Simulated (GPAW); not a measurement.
# Ti3Ag (Pm-3m) in GPAW: a series of runs

Runs on Ti3Ag. Level: PBEsol. Tasks: relaxation of cell and atoms.

All numbers are computed with GPAW 26.7.0; they aren't measurements. Logs are shortened: lines on timing, memory, paths and dates and some standing lists are left out, and cuts for length are marked. The log counts tension as positive stress, the text compression.

## (1) Starting point

The structure is cubic, space group Pm-3m (No. 221). Conventional cell: a = 4.099 Å, b = 4.099 Å, c = 4.099 Å, α = 90.00°, β = 90.00°, γ = 90.00°. Ag (site symmetry m-3m) is surrounded by 12 Ti at 2.90 Å. Ti (site symmetry 4/mmm) is surrounded by 4 Ag at 2.90 Å and 8 Ti at 2.90 Å.

The cell comes from a database or a generator and needn't be the stable form of this composition.

## (2) Relaxation of cell and atoms, PBEsol

run.py reads:

```python
from ase import Atoms
from ase.filters import FrechetCellFilter
from ase.io import write
from ase.optimize import BFGS
from gpaw import GPAW, PW, setup_paths

setup_paths.insert(0, '.')

atoms = Atoms(['Ag', 'Ti', 'Ti', 'Ti'],
              cell=[[4.098807, 0.0, 0.0],
                    [0.0, 4.098807, 0.0],
                    [0.0, 0.0, 4.098807]],
              scaled_positions=[[0.0, 0.0, 0.0],
                                [0.0, 0.5, 0.5],
                                [0.5, 0.0, 0.5],
                                [0.5, 0.5, 0.0]],
              pbc=True)

calc = GPAW(mode=PW(600),
            xc='PBEsol',
            kpts={'size': (6, 6, 6), 'gamma': True},
            occupations={'name': 'fermi-dirac', 'width': 0.05},
            nbands=48,
            convergence={'density': 1e-05, 'forces': 0.0001},
            maxiter=150,
            txt='gpaw.txt')
atoms.calc = calc
opt = BFGS(FrechetCellFilter(atoms), trajectory='relax.traj', logfile='-')
done = opt.run(fmax=0.02, steps=60)
calc.write('gs.gpw')
write('result.traj', atoms)
print('Converged:', done)
print('Cell:', atoms.cell.cellpar().round(4))
print('Volume:', round(atoms.get_volume(), 4))
print(atoms.get_scaled_positions().round(5))
```

Potentials or basis: PAW data sets generated in the run's folder for this functional, pw.

The run is started by

```bash
$ gpaw-setup -f PBEsol Ag Ti
$ OMP_NUM_THREADS=1 python run.py
```

gpaw.txt:

```text
__  _  _
 | _ |_)|_||  |
 |__||  | ||/\| - 26.7.0

Input parameters:
  mode=PW(ecut=600.0),
  convergence={'density': 1e-05, 'forces': 0.0001},
  kpts=MonkhorstPack(size=(6, 6, 6), gamma=True),
  maxiter=150,
  nbands=48,
  occupations=Occupations(name='fermi-dirac', width=0.05),
  xc=XC(name='PBEsol')

Diagonalizing LCAO Hamiltonian
Converting LCAO to pw mode
    .---------.
   /|         |
  / |         |
 *  |         |
 | Ti         |
 |  .-Ti------.
 | /    Ti   /
 |/         /
 Ag--------*

Atoms  # Å, Bohr magnetons
|   | symbol |        x |        y |        z |    initial magnetic moments |
|---|--------|----------|----------|----------|-----------------------------|
| 0 |     Ag | 0.000000 | 0.000000 | 0.000000 | ( 0.0000,  0.0000,  0.0000) |
| 1 |     Ti | 0.000000 | 2.049403 | 2.049403 | ( 0.0000,  0.0000,  0.0000) |
| 2 |     Ti | 2.049403 | 0.000000 | 2.049403 | ( 0.0000,  0.0000,  0.0000) |
| 3 |     Ti | 2.049403 | 2.049403 | 0.000000 | ( 0.0000,  0.0000,  0.0000) |

Unit cell  # Å
| periodic |        x |        y |        z |  lengths |    angles |
|----------|----------|----------|----------|----------|-----------|
|      yes | 4.098807 | 0.000000 | 0.000000 | 4.098807 | 90.000000 |
|      yes | 0.000000 | 4.098807 | 0.000000 | 4.098807 | 90.000000 |
|      yes | 0.000000 | 0.000000 | 4.098807 | 4.098807 | 90.000000 |

Number of symmetries: 48
Symmetry operations  # r_c * U_cc + t_c -> r_c
|    | kind |            matrix            |
|----|------|------------------------------|
|  0 |  E   |  1, 0, 0,  0, 1, 0,  0, 0, 1 |
|  1 |  σ   |  1, 0, 0,  0, 1, 0,  0, 0,-1 |
|  2 |  σ   |  1, 0, 0,  0, 0, 1,  0, 1, 0 |
|  3 |  C4  |  1, 0, 0,  0, 0, 1,  0,-1, 0 |
|  4 |  C4  |  1, 0, 0,  0, 0,-1,  0, 1, 0 |
|  5 |  σ   |  1, 0, 0,  0, 0,-1,  0,-1, 0 |
|  6 |  σ   |  1, 0, 0,  0,-1, 0,  0, 0, 1 |
|  7 |  C2  |  1, 0, 0,  0,-1, 0,  0, 0,-1 |
|  8 |  σ   |  0, 1, 0,  1, 0, 0,  0, 0, 1 |
|  9 |  C2  |  0, 1, 0,  1, 0, 0,  0, 0,-1 |
| 10 |  C3  |  0, 1, 0,  0, 0, 1,  1, 0, 0 |
| 11 |  S6  |  0, 1, 0,  0, 0, 1, -1, 0, 0 |
| 12 |  S6  |  0, 1, 0,  0, 0,-1,  1, 0, 0 |
| 13 |  C3  |  0, 1, 0,  0, 0,-1, -1, 0, 0 |
[... 222 lines left out ...]
|         33 |        11.330 |     0.000 |
|         34 |        11.330 |     0.000 |
|        ... |               |           |
|         47 |        20.295 |     0.000 |

No gap
No difference between direct/indirect transitions

Stress tensor  # eV/Ang^3
|         x |         y |        z |
|-----------|-----------|----------|
|  0.034882 | -0.000000 | 0.000000 |
| -0.000000 |  0.034882 | 0.000000 |
|  0.000000 |  0.000000 | 0.034882 |

Forces  # eV/Ang
|        x |        y |        z |
|----------|----------|----------|
| -0.00000 | -0.00000 | -0.00000 |  # Ag   0
|  0.00000 |  0.00000 |  0.00000 |  # Ti   1
|  0.00000 |  0.00000 |  0.00000 |  # Ti   2
| -0.00000 |  0.00000 |  0.00000 |  # Ti   3

Interpolating wave functions to new cell

         Ti
            Ti
              Ti
       Ag

Atoms  # Å, Bohr magnetons
|   | symbol |         x |         y |         z |    initial magnetic moments |
|---|--------|-----------|-----------|-----------|-----------------------------|
| 0 |     Ag | -0.000000 | -0.000000 | -0.000000 | ( 0.0000,  0.0000,  0.0000) |
| 1 |     Ti |  0.000000 |  2.045013 |  2.045013 | ( 0.0000,  0.0000,  0.0000) |
| 2 |     Ti |  2.045013 |  0.000000 |  2.045013 | ( 0.0000,  0.0000,  0.0000) |
| 3 |     Ti |  2.045013 |  2.045013 |  0.000000 | ( 0.0000,  0.0000,  0.0000) |

Unit cell  # Å
| periodic |        x |        y |        z |  lengths |    angles |
|----------|----------|----------|----------|----------|-----------|
|      yes | 4.090026 | 0.000000 | 0.000000 | 4.090026 | 90.000000 |
|      yes | 0.000000 | 4.090026 | 0.000000 | 4.090026 | 90.000000 |
|      yes | 0.000000 | 0.000000 | 4.090026 | 4.090026 | 90.000000 |

Number of symmetries: 48
Symmetry operations  # r_c * U_cc + t_c -> r_c
|    | kind |            matrix            |
|----|------|------------------------------|
|  0 |  E   |  1, 0, 0,  0, 1, 0,  0, 0, 1 |
|  1 |  σ   |  1, 0, 0,  0, 1, 0,  0, 0,-1 |
|  2 |  σ   |  1, 0, 0,  0, 0, 1,  0, 1, 0 |
|  3 |  C4  |  1, 0, 0,  0, 0, 1,  0,-1, 0 |
|  4 |  C4  |  1, 0, 0,  0, 0,-1,  0, 1, 0 |
|  5 |  σ   |  1, 0, 0,  0, 0,-1,  0,-1, 0 |
|  6 |  σ   |  1, 0, 0,  0,-1, 0,  0, 0, 1 |
|  7 |  C2  |  1, 0, 0,  0,-1, 0,  0, 0,-1 |
|  8 |  σ   |  0, 1, 0,  1, 0, 0,  0, 0, 1 |
|  9 |  C2  |  0, 1, 0,  1, 0, 0,  0, 0,-1 |
| 10 |  C3  |  0, 1, 0,  0, 0, 1,  1, 0, 0 |
| 11 |  S6  |  0, 1, 0,  0, 0, 1, -1, 0, 0 |
| 12 |  S6  |  0, 1, 0,  0, 0,-1,  1, 0, 0 |
| 13 |  C3  |  0, 1, 0,  0, 0,-1, -1, 0, 0 |
[... 169 lines left out ...]
SCF iterations
|iter     | |      energy | eigst |  dens |force |
|---------|-|-------------|-------|-------|------|
|iter:   1| |  -24.707999 | -2.36 |       |      |
|iter:   2| |  -24.706194 | -4.17 | -2.36 |      |
|iter:   3| |  -24.701231c| -3.68 | -2.43 |      |
|iter:   4| |  -24.701390c| -5.24 | -3.30 |      |
|iter:   5| |  -24.701337c| -5.82 | -3.48 |      |
|iter:   6| |  -24.701377c| -5.77 | -3.65 |      |
|iter:   7| |  -24.701377c| -7.23 | -4.63 |      |
|iter:   8| |  -24.701377c| -7.58c| -4.95 |      |
|iter:   9| |  -24.701377c| -7.82c| -5.77c|      |
|iter:  10| |  -24.701377c| -8.33c| -6.15c|-24.79c|

Converged in 10 steps
Energy contributions relative to reference atoms: (reference = -214122.210520)

Energy contributions:
  Kinetic:           1.118938
  Coulomb:          -3.573492
  Zero:              0.339776
  External:          0.000000
  Xc:              -22.557420
  Entropy:          -0.058359
  Spinorbit:         0.000000
  ----------------------------
  Free energy:     -24.730557
  Extrapolated:    -24.701377
[... 23 lines left out ...]
|         33 |        11.428 |     0.000 |
|         34 |        11.428 |     0.000 |
|        ... |               |           |
|         47 |        20.429 |     0.000 |

No gap
No difference between direct/indirect transitions

Stress tensor  # eV/Ang^3
|         x |         y |        z |
|-----------|-----------|----------|
|  0.030640 | -0.000000 | 0.000000 |
| -0.000000 |  0.030640 | 0.000000 |
|  0.000000 |  0.000000 | 0.030640 |

Forces  # eV/Ang
|        x |        y |        z |
|----------|----------|----------|
| -0.00000 | -0.00000 | -0.00000 |  # Ag   0
|  0.00000 | -0.00000 |  0.00000 |  # Ti   1
|  0.00000 |  0.00000 | -0.00000 |  # Ti   2
| -0.00000 | -0.00000 | -0.00000 |  # Ti   3

Interpolating wave functions to new cell

         Ti
            Ti
              Ti
       Ag

Atoms  # Å, Bohr magnetons
|   | symbol |         x |        y |        z |    initial magnetic moments |
|---|--------|-----------|----------|----------|-----------------------------|
| 0 |     Ag | -0.000000 | 0.000000 | 0.000000 | ( 0.0000,  0.0000,  0.0000) |
| 1 |     Ti |  0.000000 | 2.015150 | 2.015150 | ( 0.0000,  0.0000,  0.0000) |
| 2 |     Ti |  2.015150 | 0.000000 | 2.015150 | ( 0.0000,  0.0000,  0.0000) |
| 3 |     Ti |  2.015150 | 2.015150 | 0.000000 | ( 0.0000,  0.0000,  0.0000) |

Unit cell  # Å
| periodic |        x |        y |         z |  lengths |    angles |
|----------|----------|----------|-----------|----------|-----------|
|      yes | 4.030300 | 0.000000 | -0.000000 | 4.030300 | 90.000000 |
|      yes | 0.000000 | 4.030300 |  0.000000 | 4.030300 | 90.000000 |
|      yes | 0.000000 | 0.000000 |  4.030300 | 4.030300 | 90.000000 |

Number of symmetries: 48
Symmetry operations  # r_c * U_cc + t_c -> r_c
|    | kind |            matrix            |
|----|------|------------------------------|
|  0 |  E   |  1, 0, 0,  0, 1, 0,  0, 0, 1 |
|  1 |  σ   |  1, 0, 0,  0, 1, 0,  0, 0,-1 |
|  2 |  σ   |  1, 0, 0,  0, 0, 1,  0, 1, 0 |
|  3 |  C4  |  1, 0, 0,  0, 0, 1,  0,-1, 0 |
|  4 |  C4  |  1, 0, 0,  0, 0,-1,  0, 1, 0 |
|  5 |  σ   |  1, 0, 0,  0, 0,-1,  0,-1, 0 |
|  6 |  σ   |  1, 0, 0,  0,-1, 0,  0, 0, 1 |
|  7 |  C2  |  1, 0, 0,  0,-1, 0,  0, 0,-1 |
|  8 |  σ   |  0, 1, 0,  1, 0, 0,  0, 0, 1 |
|  9 |  C2  |  0, 1, 0,  1, 0, 0,  0, 0,-1 |
| 10 |  C3  |  0, 1, 0,  0, 0, 1,  1, 0, 0 |
| 11 |  S6  |  0, 1, 0,  0, 0, 1, -1, 0, 0 |
| 12 |  S6  |  0, 1, 0,  0, 0,-1,  1, 0, 0 |
| 13 |  C3  |  0, 1, 0,  0, 0,-1, -1, 0, 0 |
[... 221 lines left out ...]
|         33 |        12.117 |     0.000 |
|         34 |        12.117 |     0.000 |
|        ... |               |           |
|         47 |        21.362 |     0.000 |

No gap
No difference between direct/indirect transitions

Stress tensor  # eV/Ang^3
|         x |         y |         z |
|-----------|-----------|-----------|
| -0.001923 |  0.000000 |  0.000000 |
|  0.000000 | -0.001923 |  0.000000 |
|  0.000000 |  0.000000 | -0.001923 |

Forces  # eV/Ang
|        x |        y |        z |
|----------|----------|----------|
|  0.00000 | -0.00000 | -0.00000 |  # Ag   0
|  0.00000 |  0.00000 |  0.00000 |  # Ti   1
| -0.00000 | -0.00000 |  0.00000 |  # Ti   2
| -0.00000 |  0.00000 |  0.00000 |  # Ti   3

Interpolating wave functions to new cell

         Ti
            Ti
              Ti
       Ag

Atoms  # Å, Bohr magnetons
|   | symbol |        x |        y |        z |    initial magnetic moments |
|---|--------|----------|----------|----------|-----------------------------|
| 0 |     Ag | 0.000000 | 0.000000 | 0.000000 | ( 0.0000,  0.0000,  0.0000) |
| 1 |     Ti | 0.000000 | 2.016830 | 2.016830 | ( 0.0000,  0.0000,  0.0000) |
| 2 |     Ti | 2.016830 | 0.000000 | 2.016830 | ( 0.0000,  0.0000,  0.0000) |
| 3 |     Ti | 2.016830 | 2.016830 | 0.000000 | ( 0.0000,  0.0000,  0.0000) |

Unit cell  # Å
| periodic |        x |        y |         z |  lengths |    angles |
|----------|----------|----------|-----------|----------|-----------|
|      yes | 4.033660 | 0.000000 | -0.000000 | 4.033660 | 90.000000 |
|      yes | 0.000000 | 4.033660 | -0.000000 | 4.033660 | 90.000000 |
|      yes | 0.000000 | 0.000000 |  4.033660 | 4.033660 | 90.000000 |

Number of symmetries: 48
Symmetry operations  # r_c * U_cc + t_c -> r_c
|    | kind |            matrix            |
|----|------|------------------------------|
|  0 |  E   |  1, 0, 0,  0, 1, 0,  0, 0, 1 |
|  1 |  σ   |  1, 0, 0,  0, 1, 0,  0, 0,-1 |
|  2 |  σ   |  1, 0, 0,  0, 0, 1,  0, 1, 0 |
|  3 |  C4  |  1, 0, 0,  0, 0, 1,  0,-1, 0 |
|  4 |  C4  |  1, 0, 0,  0, 0,-1,  0, 1, 0 |
|  5 |  σ   |  1, 0, 0,  0, 0,-1,  0,-1, 0 |
|  6 |  σ   |  1, 0, 0,  0,-1, 0,  0, 0, 1 |
|  7 |  C2  |  1, 0, 0,  0,-1, 0,  0, 0,-1 |
|  8 |  σ   |  0, 1, 0,  1, 0, 0,  0, 0, 1 |
|  9 |  C2  |  0, 1, 0,  1, 0, 0,  0, 0,-1 |
| 10 |  C3  |  0, 1, 0,  0, 0, 1,  1, 0, 0 |
| 11 |  S6  |  0, 1, 0,  0, 0, 1, -1, 0, 0 |
| 12 |  S6  |  0, 1, 0,  0, 0,-1,  1, 0, 0 |
| 13 |  C3  |  0, 1, 0,  0, 0,-1, -1, 0, 0 |
[... 233 lines left out ...]
Forces  # eV/Ang
|        x |        y |        z |
|----------|----------|----------|
| -0.00000 | -0.00000 |  0.00000 |  # Ag   0
|  0.00000 |  0.00000 | -0.00000 |  # Ti   1
|  0.00000 |  0.00000 | -0.00000 |  # Ti   2
|  0.00000 | -0.00000 |  0.00000 |  # Ti   3

# Writing to gs.gpw (mode='')
```

It took 2.6 min on 1 thread of Arm Neoverse V2, shared host; peak memory 0.26 GiB.

Results:

```yaml
Free_energy: -24.7627 eV
Relaxed_volume: 16.41 Å³/atom
Relaxed_cell: a = 4.034 Å, b = 4.034 Å, c = 4.034 Å, α = 90.00°, β = 90.00°, γ = 90.00°
Space_group_after_relaxing_to_0.05_Å: Pm-3m (No. 221)
Energy_gained_by_relaxing: 11.6 meV/atom
Ionic_steps: 4
Pressure_after_relaxing: 0.0 GPa
Band_gap_on_the_k_mesh: none (metal or under the smearing width)
```

The path:
| step | energy change (eV) | largest force (eV/Å) | pressure (GPa) | volume (Å³) |
| --- | --- | --- | --- | --- |
| 1 | 0.0000 | 0.0000 | -5.59 | 68.86 |
| 2 | -0.0128 | 0.0000 | -4.91 | 68.42 |
| 3 | -0.0458 | 0.0000 | 0.31 | 65.47 |
| 4 | -0.0466 | 0.0000 | -0.01 | 65.63 |

Final structure:
```
CELL_PARAMETERS angstrom
4.03366 0.00000 0.00000
0.00000 4.03366 0.00000
0.00000 0.00000 4.03366
ATOMIC_POSITIONS crystal
Ag 0.00000 0.00000 0.00000
Ti 0.00000 0.50000 0.50000
Ti 0.50000 0.00000 0.50000
Ti 0.50000 0.50000 0.00000
```

Levels at points of the mesh, in eV from the Fermi level:
| k point | band 25 | band 26 | band 27 | band 28 | band 29 | band 30 |
| --- | --- | --- | --- | --- | --- | --- |
| (0.00, 0.00, 0.00) | -0.55 | -0.03 | -0.03 | 2.43 | 2.43 | 2.43 |
| (0.50, 0.00, 0.00) | -0.66 | -0.66 | 0.86 | 0.86 | 0.90 | 1.12 |
| (0.50, 0.50, 0.00) | -0.74 | -0.36 | -0.12 | -0.12 | 1.12 | 1.12 |
| (0.50, 0.50, 0.50) | 0.19 | 0.19 | 0.19 | 0.72 | 0.72 | 0.72 |

Caveat: the real-space grid changes only in steps as the cell moves.

(Part 1 of 2 ends here.)
